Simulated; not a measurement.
# BGe₂ (quartet): geometry optimisation

Aim: relax a generated start of BGe₂ (quartet) and see which bonds hold.

Program: an electronic-structure code, Gaussian basis. Level of theory: UKS PBE0/def2-TZVP. These are calculated values, not measurements.

### Step 1. The system as given

3 atoms, charge 0, spin multiplicity 4.

Atoms are counted from 1 here; the program's logs count them from 0.

Bond lengths: Ge1–B2 1.961 Å, B2–Ge3 1.961 Å. Angles: Ge1–B2–Ge3 180.0°.

As a file:

```tsv
atom	x (Å)	y (Å)	z (Å)
Ge1	0.00000	0.00000	-1.96106
B2	0.00000	0.00000	0.00000
Ge3	0.00000	0.00000	1.96106
```

The start was built by rule and, where that kept it together, relaxed with GFN2-xTB. Sticks and bond lists go by distance. No spin-orbit coupling is included. 

### Step 2. Relaxation

Contents of in.yaml:

```yaml
crystal:
  periodic: [false, false, false]
  atoms:
    - {symbol: Ge, position_ang: [0.000000, 0.000000, -1.961059]}
    - {symbol: B, position_ang: [0.000000, 0.000000, 0.000000]}
    - {symbol: Ge, position_ang: [0.000000, 0.000000, 1.961059]}
basis:
  gaussian: {orbitals: def2-TZVP}
magnetization: {spin_polarized: true, initial_magnetization: 3}
hamiltonian: {xc: pbe0}
relax: {f_tol: 0.004, max_steps: 80}
```

Started as:

```bash
$ dft run in.yaml --threads 1 --pin off --events-out ev --progress --plain --max-ram 2176MiB
```

What it wrote, shortened:

```text
Functional definition: PBE0
  name "PBE0"
  cite "Adamo & Barone, J. Chem. Phys. 110, 6158 (1999) doi:10.1063/1.478522"
  cite "Perdew, Burke & Ernzerhof, Phys. Rev. Lett. 77, 3865 (1996) doi:10.1103/PhysRevLett.77.3865"
  parent pbe
[...]
886 factors; integrals over basis functions are off by at most 2.1e-4 eV
[...]
mean field -113693.27096179 eV, -4178.1506437788 hartree, gradient 9.9e-7 eV, S^2 3.760634; 10 other end points of the search recorded, 0 dependent functions left out
[...]
reference -113693.27098581 eV, -4178.1506446617 hartree; 36, 33 occupied and 91, 94 virtual orbitals, 886 factors
relax step   1: F+E_penalty+E_count = -113693.27096179 eV  Δ(F+E_penalty+E_count) = +0.000e0 eV  max|allowed force component| = 1.077e0 eV/Å  Δτ_max = 0.0000 Å  (371 SCF iters, accepted)
[...]
relax step   3: F+E_penalty+E_count = -113693.33721629 eV  Δ(F+E_penalty+E_count) = -5.584e-3 eV  max|allowed force component| = 1.082e-2 eV/Å  Δτ_max = 0.0186 Å  (45 SCF iters, accepted)
[...]
relax step   4: F+E_penalty+E_count = -113693.33722428 eV  Δ(F+E_penalty+E_count) = -7.991e-6 eV  max|allowed force component| = 2.001e-5 eV/Å  Δτ_max = 0.0007 Å  (39 SCF iters, accepted)
886 factors; integrals over basis functions are off by at most 2.6e-4 eV
[...]
mean field -113693.33722428 eV, -4178.1530788804 hartree, gradient 2.0e-5 eV, S^2 3.760742; 6 other end points of the search recorded, 0 dependent functions left out
[...]
reference -113693.33724858 eV, -4178.1530797735 hartree; 36, 33 occupied and 91, 94 virtual orbitals, 886 factors
Total energy: -113693.33724858 eV, -4178.1530797735 hartree
Atom 0 at     0.000000    -0.000000    -2.025432 Å, force     0.000000    -0.000000    -0.000020 eV/Å
Atom 1 at    -0.000000     0.000000     0.000000 Å, force    -0.000000     0.000000    -0.000000 eV/Å
Atom 2 at     0.000000    -0.000000     2.025432 Å, force     0.000000    -0.000000     0.000020 eV/Å
Dipole moment:     0.000000     0.000000    -0.000000 e Å
```

Run time: 61 s. Hardware: 1 thread of Intel Xeon 6975P-C, shared host; peak memory 0.53 GiB.

Step by step:

```tsv
step	energy from step 1 (eV)	largest force component (eV/Å)
1	0.0000	1.0765
2	-0.0607	0.2936
3	-0.0663	0.0108
4	-0.0663	0.0000
```

Distances of close pairs at the start and the end, largest changes first:

```tsv
bond	before (Å)	after (Å)	change (Å)
Ge1–B2	1.961	2.025	+0.064
B2–Ge3	1.961	2.025	+0.064
```

Mulliken charges at the end point, from the report:

```tsv
atom	value (e)
Ge1	0.01
B2	-0.01
Ge3	0.01
```

At the end: Bond lengths: Ge1–B2 2.025 Å, B2–Ge3 2.025 Å. Angles: Ge1–B2–Ge3 180.0°.

### Step 3. Summary of results

| quantity | value |
| --- | --- |
| steps | 4 |
| energy gained | 0.066 eV |
| shift from the start (rms) | 0.053 Å |
| total energy | -113693.3372 eV |
| dipole moment | 0.00 D |
| ⟨S²⟩ | 3.761 |

**Reading.** The bonds of the start are those of the end. Ge1–B2 went from 1.961 to 2.025 Å. No vibrations were run, so this is a stationary point, not a proven minimum, and this spin need not be the ground state's.
